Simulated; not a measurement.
# C₁₁H₁₄OTi: a spread of methods and bases, part 2 of 2

Gaussian basis; the settings change from run to run.

### 7 revPBE0/cc-pVTZ-DK

This run has the search for lower states set to off.

The input, in.yaml:

```yaml
crystal:
  periodic: [false, false, false]
  atoms:
    - {symbol: C, position_ang: [-1.024941, -1.913716, -0.364318]}
    - {symbol: Ti, position_ang: [-0.170833, -0.029221, 0.278932]}
    - {symbol: O, position_ang: [-1.132837, 0.023799, 1.870413]}
    - {symbol: C, position_ang: [-2.066240, 0.929764, -0.869384]}
    - {symbol: C, position_ang: [-1.448980, 1.974922, -0.165315]}
    - {symbol: C, position_ang: [-0.154247, 2.149482, -0.685697]}
    - {symbol: C, position_ang: [0.013576, 1.228528, -1.747167]}
    - {symbol: C, position_ang: [-1.161363, 0.469851, -1.851905]}
    - {symbol: C, position_ang: [1.647897, 0.145458, 1.827162]}
    - {symbol: C, position_ang: [2.118331, 0.599821, 0.581857]}
    - {symbol: C, position_ang: [2.106424, -0.492302, -0.313834]}
    - {symbol: C, position_ang: [1.626003, -1.616156, 0.382762]}
    - {symbol: C, position_ang: [1.339457, -1.220932, 1.703856]}
    - {symbol: H, position_ang: [-0.592640, -2.323419, -1.281060]}
    - {symbol: H, position_ang: [-2.098167, -1.782274, -0.521360]}
    - {symbol: H, position_ang: [-0.883683, -2.636758, 0.441816]}
    - {symbol: H, position_ang: [-2.037540, 0.337692, 1.836810]}
    - {symbol: H, position_ang: [-3.047092, 0.521346, -0.677538]}
    - {symbol: H, position_ang: [-1.863815, 2.517162, 0.671105]}
    - {symbol: H, position_ang: [0.565004, 2.880803, -0.352939]}
    - {symbol: H, position_ang: [0.894237, 1.123061, -2.360551]}
    - {symbol: H, position_ang: [-1.342052, -0.330150, -2.551620]}
    - {symbol: H, position_ang: [1.481532, 0.752099, 2.703844]}
    - {symbol: H, position_ang: [2.440586, 1.603511, 0.353367]}
    - {symbol: H, position_ang: [2.410101, -0.473271, -1.349088]}
    - {symbol: H, position_ang: [1.494802, -2.604395, -0.026563]}
    - {symbol: H, position_ang: [0.886480, -1.834726, 2.466437]}
basis:
  gaussian: {orbitals: cc-pVTZ-DK}
hamiltonian: {xc: {name: revPBE0}}
scf: {lower_state_search: off}
output: {forces: true}
```

Started as:

```bash
dft run in.yaml --threads 11 --pin off --events-out ev --progress --plain --max-ram 166912MiB --backend cuda --devices 0, --max-vram 75GiB
```

The log of the run:

```text
Functional definition: revPBE0
  name "revPBE0"
  cite "Zhang & Yang, Phys. Rev. Lett. 80, 890 (1998) doi:10.1103/PhysRevLett.80.890"
  cite "Adamo & Barone, J. Chem. Phys. 110, 6158 (1999) doi:10.1063/1.478522"
  cite "Perdew, Burke & Ernzerhof, Phys. Rev. Lett. 77, 3865 (1996) doi:10.1103/PhysRevLett.77.3865"
  parameter a = 0.25
  parameter kappa = 1.245
  parameter beta = 0.06672455060314922
  exchange = (1 - a)*pbe_x(kappa = kappa, mu = beta*pi^2/3) + a*exact_x
  correlation = pbe_c(beta = beta)
these checks for a lower state are left out or cut short: stability, starts, cluster_reference, orbital_swaps, neighbouring_geometries, increment
3497 factors; their error is unknown
mean field evaluation 1: about -36893.7556 eV, gradient 1.1e2 eV
mean field evaluation 2: about -36668.5802 eV, gradient 4.3e2 eV
mean field evaluation 4: about -36909.1659 eV, gradient 8.1e1 eV
mean field evaluation 8: about -36920.1939 eV, gradient 8.6e-1 eV
mean field evaluation 16: about -36920.3254 eV, gradient 5.4e-3 eV
mean field -36920.32543448 eV, -1356.7969342216 hartree, gradient 6.3e-6 eV, S^2 0.000000; 0 other end points of the search recorded, 0 dependent functions left out
the calculation of the forces begins
reference -36920.32550585 eV, -1356.7969368444 hartree; 55, 55 occupied and 569, 569 virtual orbitals, 3497 factors
Total energy: -36920.32550585 eV, -1356.7969368444 hartree
Relativity: scalar
Atom 0 at    -1.024941    -1.913716    -0.364318 Å, force    -0.062109    -0.107272    -0.016704 eV/Å
Atom 1 at    -0.170833    -0.029221     0.278932 Å, force    -0.008496    -0.017266    -0.016794 eV/Å
Atom 2 at    -1.132837     0.023799     1.870413 Å, force    -0.173820     0.030435     0.149355 eV/Å
Atom 3 at    -2.066240     0.929764    -0.869384 Å, force    -0.188683    -0.007218    -0.011558 eV/Å
Atom 4 at    -1.448980     1.974922    -0.165315 Å, force    -0.098796     0.126963     0.090955 eV/Å
Atom 5 at    -0.154247     2.149482    -0.685697 Å, force     0.095197     0.160458     0.018983 eV/Å
Atom 6 at     0.013576     1.228528    -1.747167 Å, force     0.109351     0.026180    -0.143277 eV/Å
Atom 7 at    -1.161363     0.469851    -1.851905 Å, force    -0.050879    -0.079693    -0.156595 eV/Å
Atom 8 at     1.647897     0.145458     1.827162 Å, force     0.033253     0.080903     0.162139 eV/Å
Atom 9 at     2.118331     0.599821     0.581857 Å, force     0.112122     0.148319    -0.015866 eV/Å
Atom 10 at     2.106424    -0.492302    -0.313834 Å, force     0.110131    -0.021024    -0.144198 eV/Å
Atom 11 at     1.626003    -1.616156     0.382762 Å, force     0.043732    -0.167359    -0.046277 eV/Å
Atom 12 at     1.339457    -1.220932     1.703856 Å, force    -0.003262    -0.115105     0.149976 eV/Å
Atom 13 at    -0.592640    -2.323419    -1.281060 Å, force    -0.017838    -0.021841     0.003550 eV/Å
Atom 14 at    -2.098167    -1.782274    -0.521360 Å, force     0.001416    -0.035239     0.000423 eV/Å
Atom 15 at    -0.883683    -2.636758     0.441816 Å, force    -0.023209    -0.019700    -0.019354 eV/Å
Atom 16 at    -2.037540     0.337692     1.836810 Å, force     0.069219    -0.028187     0.007883 eV/Å
Atom 17 at    -3.047092     0.521346    -0.677538 Å, force     0.006810     0.014872    -0.006673 eV/Å
Atom 18 at    -1.863815     2.517162     0.671105 Å, force    -0.000877     0.002019    -0.014800 eV/Å
Atom 19 at     0.565004     2.880803    -0.352939 Å, force    -0.018172     0.005456    -0.013869 eV/Å
Atom 20 at     0.894237     1.123061    -2.360551 Å, force    -0.020521     0.014033    -0.005148 eV/Å
Atom 21 at    -1.342052    -0.330150    -2.551620 Å, force    -0.000405     0.025109    -0.002143 eV/Å
Atom 22 at     1.481532     0.752099     2.703844 Å, force     0.017476    -0.007476    -0.006174 eV/Å
Atom 23 at     2.440586     1.603511     0.353367 Å, force     0.013628    -0.021758     0.011935 eV/Å
Atom 24 at     2.410101    -0.473271    -1.349088 Å, force     0.013555    -0.006304     0.019530 eV/Å
Atom 25 at     1.494802    -2.604395    -0.026563 Å, force     0.020481     0.015640     0.011527 eV/Å
Atom 26 at     0.886480    -1.834726     2.466437 Å, force     0.020696     0.005055    -0.006826 eV/Å
Dipole moment:     0.049968     0.318839    -0.219189 e Å
Checks for a lower state left out: stability, starts, cluster_reference, orbital_swaps, neighbouring_geometries, increment
```

Wall time 3.7 s (1 × H100 with 11 threads of AMD EPYC 7R13, shared host); peak host memory 1.6 GiB.

Largest force 0.231 eV/Å, dipole 1.87 D.

### 8 HF/cc-pVTZ-DK

Edit in.yaml of step 7 so:

```diff
@@ -32,4 +32,3 @@
   gaussian: {orbitals: cc-pVTZ-DK}
-hamiltonian: {xc: {name: revPBE0}}
-scf: {lower_state_search: off}
+hamiltonian: {xc: {name: HF}}
 output: {forces: true}
```

Launched as before.

The log of the run (excerpt; [...] marks lines left out):

```text
Functional definition: HF
  name "HF"
  cite "Fock, Z. Phys. 61, 126 (1930) doi:10.1007/BF01340294"
  parent pbe
[...]
4173 factors; their error is unknown
[...]
mean field -36809.42370617 eV, -1352.7213708784 hartree, gradient 2.0e-5 eV, S^2 0.000000; 0 other end points of the search recorded, 0 dependent functions left out
[...]
reference -36809.42370617 eV, -1352.7213708784 hartree; 55, 55 occupied and 569, 569 virtual orbitals, 4173 factors
Total energy: -36809.42370617 eV, -1352.7213708784 hartree
Relativity: scalar
Atom 0 at    -1.024941    -1.913716    -0.364318 Å, force    -0.192610    -0.207172     0.065647 eV/Å
Atom 1 at    -0.170833    -0.029221     0.278932 Å, force    -0.278692    -0.685582     0.118520 eV/Å
Atom 2 at    -1.132837     0.023799     1.870413 Å, force    -1.343339     0.502767     0.003145 eV/Å
[...]
Atom 17 at    -3.047092     0.521346    -0.677538 Å, force     0.379023     0.169243    -0.066232 eV/Å
Atom 18 at    -1.863815     2.517162     0.671105 Å, force     0.155935    -0.217912    -0.326753 eV/Å
Atom 19 at     0.565004     2.880803    -0.352939 Å, force    -0.305575    -0.267738    -0.147253 eV/Å
Atom 20 at     0.894237     1.123061    -2.360551 Å, force    -0.366431     0.055991     0.222608 eV/Å
Atom 21 at    -1.342052    -0.330150    -2.551620 Å, force     0.078283     0.335207     0.272480 eV/Å
Atom 22 at     1.481532     0.752099     2.703844 Å, force     0.082191    -0.238262    -0.337175 eV/Å
Atom 23 at     2.440586     1.603511     0.353367 Å, force    -0.103677    -0.413545     0.105241 eV/Å
Atom 24 at     2.410101    -0.473271    -1.349088 Å, force    -0.085268    -0.022918     0.416970 eV/Å
Atom 25 at     1.494802    -2.604395    -0.026563 Å, force     0.066348     0.414890     0.172114 eV/Å
Atom 26 at     0.886480    -1.834726     2.466437 Å, force     0.188907     0.241668    -0.299935 eV/Å
Dipole moment:     0.077386     0.327880    -0.289078 e Å
```

Run time: 3.6 s. Hardware: 1 × H100 with 11 threads of AMD EPYC 7R13, shared host; peak host memory 1.6 GiB.

Largest force 1.434 eV/Å, dipole 2.13 D.

### 9 B2GP-PLYP/ANO-RCC-VTZP

Edit in.yaml of step 8 so:

```diff
@@ -31,4 +31,4 @@
 basis:
-  gaussian: {orbitals: cc-pVTZ-DK}
-hamiltonian: {xc: {name: HF}}
+  gaussian: {orbitals: ANO-RCC-VTZP}
+hamiltonian: {xc: {name: B2GP-PLYP}}
 output: {forces: true}
```

Same command.

The log of the run (excerpt; [...] marks lines left out):

```text
Functional definition: B2GP-PLYP
  name "B2GP-PLYP"
  cite "Karton, Tarnopolsky, Lamère, Schatz & Martin, J. Phys. Chem. A 112, 12868 (2008) doi:10.1021/jp801805p"
  cite "Becke, Phys. Rev. A 38, 3098 (1988) doi:10.1103/PhysRevA.38.3098"
  cite "Lee, Yang & Parr, Phys. Rev. B 37, 785 (1988) doi:10.1103/PhysRevB.37.785"
[...]
3614 factors; integrals over basis functions are off by at most 1.1e-3 eV
[...]
mean field -36880.37655272 eV, -1355.3288398953 hartree, gradient 4.3e-6 eV, S^2 0.000000; 0 other end points of the search recorded, 0 dependent functions left out
17 core orbitals not correlated: weight in the atoms' cores, before any rotation towards them, 1.000 or more for the frozen orbitals, at most 0.000 for the correlated occupied ones
reference -36880.37676407 eV, -1355.3288476625 hartree; 38, 38 occupied and 560, 560 virtual orbitals, 3614 factors
[...]
Atom 17 at    -3.047092     0.521346    -0.677538 Å, force     0.159195     0.064653    -0.025209 eV/Å
Atom 18 at    -1.863815     2.517162     0.671105 Å, force     0.067581    -0.091809    -0.132127 eV/Å
Atom 19 at     0.565004     2.880803    -0.352939 Å, force    -0.117177    -0.114464    -0.055104 eV/Å
Atom 20 at     0.894237     1.123061    -2.360551 Å, force    -0.142427     0.020741     0.094186 eV/Å
Atom 21 at    -1.342052    -0.330150    -2.551620 Å, force     0.029993     0.130107     0.112677 eV/Å
Atom 22 at     1.481532     0.752099     2.703844 Å, force     0.026250    -0.095858    -0.142582 eV/Å
Atom 23 at     2.440586     1.603511     0.353367 Å, force    -0.048617    -0.164370     0.039034 eV/Å
Atom 24 at     2.410101    -0.473271    -1.349088 Å, force    -0.045685    -0.002491     0.168445 eV/Å
Atom 25 at     1.494802    -2.604395    -0.026563 Å, force     0.020333     0.165491     0.067779 eV/Å
Atom 26 at     0.886480    -1.834726     2.466437 Å, force     0.070924     0.100852    -0.123887 eV/Å
Dipole moment:     0.084831     0.356540    -0.232604 e Å
```

It took 25 s on 1 × H100 with 11 threads of AMD EPYC 7R13, shared host; peak host memory 9.5 GiB.

Largest force 0.433 eV/Å, dipole 2.08 D.

### 10 All runs side by side

```csv
level,charge,multiplicity,geometry,functions,energy (eV),time
PBE0/def2-TZVPP,0,1,relaxed,632,-36784.052,13 s
B2PLYP/cc-pVTZ-DK,0,3,"relaxed, point charge",624,-36910.530,27 s
HSE06/def2-TZVPD,1,2,shaken,621,-36767.589,7 s
B97/x2c-TZVPPall,-1,2,shaken,632,-36921.250,7 s
wB97M-V/STO-3G,0,1,relaxed,92,-36394.972,3.9 s
revPBE0/cc-pVTZ-DK,0,1,relaxed,624,-36920.326,3.7 s
HF/cc-pVTZ-DK,0,1,relaxed,624,-36809.424,3.6 s
B2GP-PLYP/ANO-RCC-VTZP,0,1,relaxed,615,-36910.315,25 s
```

### 11 Results

The summary covers parts 1 to 2.

| quantity | value |
| --- | --- |
| runs | 8 |
| quickest | HF/cc-pVTZ-DK, 3.6 s |
| slowest | B2PLYP/cc-pVTZ-DK, 27 s |
| spread of total energies, same state and geometry | 525.4 eV |
| dipole, same state and geometry | 1.83 to 2.13 D |

What this shows: B2PLYP/cc-pVTZ-DK took 7 times as long as HF/cc-pVTZ-DK. The jobs differ in tasks and options as well as level. Total energies at one charge and spin differ by 525 eV between levels, so only differences within one level mean anything. Some of these runs are scalar-relativistic and others not, which shifts the totals of all-electron atoms past neon by several eV an atom and more; core potentials, where a basis has them, take the core out of the total altogether. At the PBE0-D4/def2-TZVP geometry and in the same state, the sound runs without point charges leave forces up to 1.43 eV/Å (HF/cc-pVTZ-DK). At that geometry and state the dipole changes by 16 % between the lowest and highest value.
